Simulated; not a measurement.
# Si: a line through an energy map, part 2 of 2

One line of a two-coordinate grid on Si (I4/mmm, No. 139; 12 atoms in the cell): opening across the cut is varied, at slide along 0 a1 + a2 (5.075 Å) = 0.333.

DFT PBEsol, scalar-relativistic, plane waves, PAW. Earlier steps stand in the parts before.

## Step 6: Grid point (0.333, 1.00 Å)

File input.yaml:

```yaml
crystal:
  lattice:
    - [0.0, 0.0, -3.8373624245]
    - [-3.3221878745, -3.3221878745, -1.9186812122]
    - [-11.7810663628, 9.5662744464, -2.5582416163]
  atoms:
    - { symbol: Si, position: [0.8655055015, 0.4535891858, 0.5668498584] }
    - { symbol: Si, position: [0.5211308745, 0.5573394344, 0.2555991125] }
    - { symbol: Si, position: [0.2098801286, 0.3498389372, 0.8781006042] }
    - { symbol: Si, position: [0.5080446401, 0.1685109086, 0.5668498584] }
    - { symbol: Si, position: [0.1636700131, 0.2722611572, 0.2555991125] }
    - { symbol: Si, position: [0.8524192672, 0.06476066, 0.8781006042] }
    - { symbol: Si, position: [0.2867704639, -0.1222863574, 0.3668590722] }
    - { symbol: Si, position: [0.9423958368, -0.0185361088, 0.0556083264] }
    - { symbol: Si, position: [0.631145091, -0.226036606, 0.6781098181] }
    - { symbol: Si, position: [0.0867796778, -0.2556135482, 0.7668406445] }
    - { symbol: Si, position: [0.7424050507, -0.1518632995, 0.4555898986] }
    - { symbol: Si, position: [0.3980304236, -0.0481130509, 0.1443391528] }
basis:
  ecutwfc: 420
kpoints:
  mp_grid: { grid: [9, 7, 3] }
hamiltonian:
  xc: pbesol
  pseudopotentials: { kind: paw, paw: { folder: soft_1 } }
scf:
  occupations: { method: gaussian, width: 0.03 }
output:
  forces: true
  stress: true
  eigenvalues: true
```

The run is started by

```bash
$ dft run input.yaml --threads 2 --pin off --max-ram 4096MiB --backend cpu --events-out ev --progress --plain --runs-dir out
```

Standard output (excerpt; [...] marks lines left out):

```text
Warning: <dir> the record states the generating functional pbe (its physics header spells it `PBE`), which answers neither for hamiltonian.xc's functional nor for the pbesol family's — results may be inconsistent (PPs are generated against a specific XC)
Warning: RAYON_NUM_THREADS=2 ignored (pool sized by the plan → 2); use --threads N
[...]
Pseudopotentials: kind: paw
Pseudopotential: Si, paw, valence charge 4, recommended cutoff 420 eV (normal), <dir>
Functional definition: PBEsol
[...]
Crystal: 12 atoms, lattice volume = 272.145 Å³
Basis set: ecut = 420 eV, 5367 PW (Γ), exchange–correlation on 54×72×216 points (8 copies of the dense FFT grid, shifted against one another)
Bands: 36, of which v1, the nominal top of the filled ones, is band 24 counted from 1 (23 counted from 0)
Symmetry: 1 space group operations
Space group: P1 (ITA 1), of the structure as read, at distance tolerance 6.5e-5 Å
k-points: 95 of 189 (time reversal used)
[...]
SCF iter   1: F=—  HF=-7455.567352 eV  |F-HF|=—  |Δ(HF+E_count)|=         —  Δρ=4.23e-2  dr2=5.73e0  ethr=3.10e-3  ⟨swp⟩=8.4  Hψ=20583  notcnv=0  defer=25
[...]
SCF iter  11: F=-7454.043073 eV  HF=-7454.043073 eV  |F-HF|=1.10e-8  |Δ(HF+E_count)|=  9.64e-10  Δρ=6.71e-7  dr2=1.43e-8  ethr=2.08e-10  ⟨swp⟩=4.1  Hψ=9253  notcnv=0
[...]
SCF converged after 11 iterations
Free energy (F): -7454.043073 eV
[...]
E sigma→0 (E₀):  -7454.042808 eV
Entropy (-TS):   -0.000530 eV (-0.044 meV/atom)
Fermi energy:    5.208662 eV
[...]
--- Forces (eV/Å), atoms counted from 1 ---
  atom   1  Si     0.02298986     0.00953206     0.01398026
  atom   2  Si    -0.02099862     0.07756831    -0.00580696
  atom   3  Si    -0.15603060     0.27304060     0.29291260
  atom   4  Si    -0.02578692    -0.00926210    -0.02045932
  atom   5  Si    -0.06238237     0.01036842     0.08243286
  atom   6  Si    -0.97265504     0.55125020    -0.57589388
  atom   7  Si    -0.01741122     0.00795742    -0.00145105
  atom   8  Si     1.08175607    -1.15310415     0.35665520
[...]
--- Stress (GPa, compression-positive) ---
       -1.987545       1.661502      -0.400554
        1.661502      -2.475849       0.566234
       -0.400554       0.566234      -0.855912
  P = ⅓ Tr σ = -1.7731 GPa (-17.731 kbar)
--- Band table (eV; the first three rows and the last of 95) ---
[...]
```

It took 91 s on 2 threads of Arm Neoverse N1, shared host; peak memory 0.92 GiB.

On the map this point reads 2282 mJ/m².

## Step 7: Grid point (0.333, 2.20 Å)

File input.yaml:

```yaml
crystal:
  lattice:
    - [0.0, 0.0, -3.8373624245]
    - [-3.3221878745, -3.3221878745, -1.9186812122]
    - [-12.6295945002, 10.4148025838, -2.5582416163]
  atoms:
    - { symbol: Si, position: [0.8863777358, 0.4675040087, 0.5251053898] }
    - { symbol: Si, position: [0.5305424046, 0.5636137879, 0.2367760521] }
    - { symbol: Si, position: [0.2422130669, 0.3713942294, 0.8134347275] }
    - { symbol: Si, position: [0.5289168744, 0.1824257315, 0.5251053898] }
    - { symbol: Si, position: [0.1730815432, 0.2785355107, 0.2367760521] }
    - { symbol: Si, position: [0.8847522055, 0.0863159522, 0.8134347275] }
    - { symbol: Si, position: [0.3002787472, -0.1132808352, 0.3398425055] }
    - { symbol: Si, position: [0.9444434161, -0.0171710559, 0.0515131678] }
    - { symbol: Si, position: [0.6561140784, -0.2093906144, 0.6281718432] }
    - { symbol: Si, position: [0.115015863, -0.2367894247, 0.7103682741] }
    - { symbol: Si, position: [0.7591805318, -0.1406796455, 0.4220389364] }
    - { symbol: Si, position: [0.4033452007, -0.0445698662, 0.1337095987] }
basis:
  ecutwfc: 420
kpoints:
  mp_grid: { grid: [9, 7, 3] }
hamiltonian:
  xc: pbesol
  pseudopotentials: { kind: paw, paw: { folder: soft_1 } }
scf:
  occupations: { method: gaussian, width: 0.03 }
output:
  forces: true
  stress: true
  eigenvalues: true
```

The run is started by

```bash
$ dft run input.yaml --threads 2 --pin off --max-ram 4096MiB --backend cpu --events-out ev --progress --plain --runs-dir out
```

Standard output (excerpt; [...] marks lines left out):

```text
Warning: <dir> the record states the generating functional pbe (its physics header spells it `PBE`), which answers neither for hamiltonian.xc's functional nor for the pbesol family's — results may be inconsistent (PPs are generated against a specific XC)
Warning: RAYON_NUM_THREADS=2 ignored (pool sized by the plan → 2); use --threads N
[...]
[... 3 set-up lines as earlier in the session ...]
[...]
Crystal: 12 atoms, lattice volume = 293.780 Å³
Basis set: ecut = 420 eV, 5783 PW (Γ), exchange–correlation on 54×72×240 points (8 copies of the dense FFT grid, shifted against one another)
Bands: 36, of which v1, the nominal top of the filled ones, is band 24 counted from 1 (23 counted from 0)
[... 1 set-up line as earlier in the session ...]
Space group: P1 (ITA 1), of the structure as read, at distance tolerance 6.6e-5 Å
k-points: 95 of 189 (time reversal used)
[...]
SCF iter   1: F=—  HF=-7454.218002 eV  |F-HF|=—  |Δ(HF+E_count)|=         —  Δρ=4.05e-2  dr2=6.55e0  ethr=3.10e-3  ⟨swp⟩=9.1  Hψ=21858  notcnv=0  defer=38
[...]
SCF iter  12: F=-7452.578517 eV  HF=-7452.578517 eV  |F-HF|=5.20e-9  |Δ(HF+E_count)|=   1.31e-7  Δρ=1.57e-6  dr2=3.60e-8  ethr=2.08e-10  ⟨swp⟩=16.7  Hψ=23386  notcnv=0
[...]
SCF converged after 12 iterations
Free energy (F): -7452.578517 eV
[...]
E sigma→0 (E₀):  -7452.576820 eV
Entropy (-TS):   -0.003394 eV (-0.283 meV/atom)
Fermi energy:    4.281588 eV
[...]
--- Forces (eV/Å), atoms counted from 1 ---
  atom   1  Si     0.03086960     0.07774388     0.00531536
  atom   2  Si    -0.04176062     0.20477907     0.00301373
  atom   3  Si     0.19798185     0.19965091     0.03628015
  atom   4  Si    -0.07094969    -0.02122962    -0.00861975
  atom   5  Si    -0.18331537     0.02780481     0.00351638
  atom   6  Si    -0.40059392    -0.14298329    -0.06812990
  atom   7  Si     0.01415347    -0.00960527    -0.00357748
  atom   8  Si     0.52218827    -0.48897373     0.05358569
[...]
--- Stress (GPa, compression-positive) ---
       -1.371032      -0.038790      -0.000542
       -0.038790      -1.363230       0.145347
       -0.000542       0.145347      -0.864116
  P = ⅓ Tr σ = -1.1995 GPa (-11.995 kbar)
--- Band table (eV; the first three rows and the last of 95) ---
[...]
```

It took 89 s on 2 threads of Arm Neoverse N1, shared host; peak memory 0.96 GiB.

On the map this point reads 3583 mJ/m².

## Step 8: What came out

The summary covers parts 1 to 2.

```
opening across the cut (Å)  step  energy (mJ/m²)  slope (mJ/m² per Å)  pressure (GPa)  largest force on an atom (eV/Å)
                     −0.25     3            8720               −28659            12.0                             35.0
                      0.00     4            3883               −11867             5.1                             14.6
                      0.40     5            1734                −1099             0.0                              2.1
                      1.00     6            2282                 1700            −1.8                              1.6
                      2.20     7            3583                  444            −1.2                              0.7
```

Energies count from the perfect crystal. Slopes come from the forces (and the stress, where the cell changes), not from differences of energies.

What this shows: Of the points computed the energy is lowest at 0.40 Å, 1734 mJ/m² from the zero. The highest point computed, at −0.25 Å, lies 6986 mJ/m² above the lowest. This is one cut through a surface in two coordinates; the map's lowest point lies off it. With the other coordinates free, the energies away from the reference would be the same or lower. The gap on the mesh closes on part of the grid. Where forces pass 15 eV/Å atoms stand far too close, the PAW spheres overlap strongly and those numbers are rough.
